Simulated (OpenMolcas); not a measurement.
**HF/3-21G run of CuF (fluorocopper)**

Aim: an optimisation with harmonic vibrations of CuF (fluorocopper). 

The calculation is run with OpenMolcas 26.06.

2 further runs of the same task are left out: 1 that didn't finish, 1 set aside as unsound or not needed. Runs told in other sessions of the task aren't counted.

**What was measured.**

Huber and Herzberg, Constants of Diatomic Molecules quotes, for the gas: harmonic wavenumber 622.65 cm⁻¹.

How close the calculation comes is told below.

## (1) The structure to begin with

CuF: 2 atoms, total charge 0, spin state singlet. As SMILES, `[F][Cu]`. Geometry: relaxed at PBE0-D4/def2-TZVP. The run starts from this shape.

Bond lengths: F1–Cu2 1.765 Å.

## (2) An optimisation with harmonic vibrations at HF/3-21G

Contents of input.xyz:

```xyz
2

F      0.751010    -0.268940     0.377080
Cu    -0.751010     0.268940    -0.377080
```

Contents of calc.inp:

```
&GATEWAY
 BasLib=$CurrDir
 Coord=input.xyz
 Basis=3-21G
 Group=NoSym
>>> EXPORT MOLCAS_MAXITER=50
>>> Do While

&SEWARD

&SCF
 PrOrbitals=0

&SLAPAF
>>> EndDo
>>> COPY $Project.Opt.xyz $CurrDir/final.xyz
>>> COPY $Project.slapaf.h5 $CurrDir/final.slapaf.h5

&MCKINLEY

&MCLR
 Thermochemistry
 1
 1.0
 298.15
 End of PT
```

The basis set 3-21G is read from a file made from the Basis Set Exchange's data (not shown).

Launch:

```bash
export MOLCAS_MEM=1860
pymolcas calc.inp > calc.log
```

The log of the run:

```text
--- Start Module: gateway ---
[...]
--- Stop Module: gateway /rc=_RC_ALL_IS_WELL_ ---
[...]
      Basis functions           36
[...]
       Convergence after  16 Iterations
[...]
::    Total SCF energy                              -1729.6182603761
[...]
 *              Molecular gradients               *
 **************************************************
  Irreducible representation: a
 ------------------------------------------------------------------------------------------
                              X                       Y                       Z
 ------------------------------------------------------------------------------------------
  F1                7.10016031405090E-02   -2.54259878678100E-02    3.56497044143662E-02
  CU2              -7.10016031405090E-02    2.54259878678118E-02   -3.56497044143591E-02
 ------------------------------------------------------------------------------------------
[...]
 Geometry is converged in   4 iterations to a Minimum Structure
*****************************************************************************************************************
*****************************************************************************************************************
++ Geometry section
********************************************************************************
  Geometrical information of the final structure
********************************************************************************
  NOTE: on convergence the final predicted structure will be printed here.
  This is not identical to the structure printed in the head of the output.
 *********************************************************
[...]
       Convergence after   2 Iterations
[...]
::    Total SCF energy                              -1729.6321044737
[...]
      Total spin, S                                     0.0000000000
[...]
      Total electronic charge=   38.000000
      Total            charge=   -0.000000
[...]
      Dipole Moment (debye):
      Origin of the operator (angstrom)=   -0.3681    0.1318   -0.1848
                   X= -3.1235E+00               Y=  1.1185E+00               Z= -1.5683E+00           Total=  3.6698E+00
      Quadrupole Moment (debye*angstrom):
[...]
--- Start Module: mclr ---
[...]
     Frequency:        i0.00      0.00      0.00     20.41     20.41    896.39
[...]
        Frequency:           i0.00 cm-1
      ---------------------------------
[...]
--- Stop Module: mclr /rc=_RC_ALL_IS_WELL_ ---
--- Start Module: mclr ---
[...]
        Frequency:            0.00 cm-1
      ---------------------------------
[...]
        Frequency:           20.41 cm-1
      ---------------------------------
[...]
        Frequency:           20.41 cm-1
      ---------------------------------
[...]
        Frequency:          896.39 cm-1
      ---------------------------------
[...]
--- Stop Module: mclr /rc=_RC_ALL_IS_WELL_ ---
[...]
```

It took 8.1 s on 1 thread of Arm Neoverse V2, shared host; peak memory 0.38 GiB.

## (3) Results

At HF/3-21G:

| quantity | value |
| --- | --- |
| total energy | -1729.63210 Eh |
| dipole moment | 3.67 D |
| HOMO energy | -8.95 eV |
| LUMO energy | 0.98 eV |
| HOMO–LUMO gap | 9.93 eV |
| harmonic wavenumber | 896 cm⁻¹ |

What this shows: At the final geometry: Bond lengths: F1–Cu2 1.613 Å. The one mode is real, so the shape is a minimum at this level. The measured harmonic wavenumber is 623 cm⁻¹ (Huber and Herzberg, Constants of Diatomic Molecules); the computed value is 274 cm⁻¹ (44 %) too high.
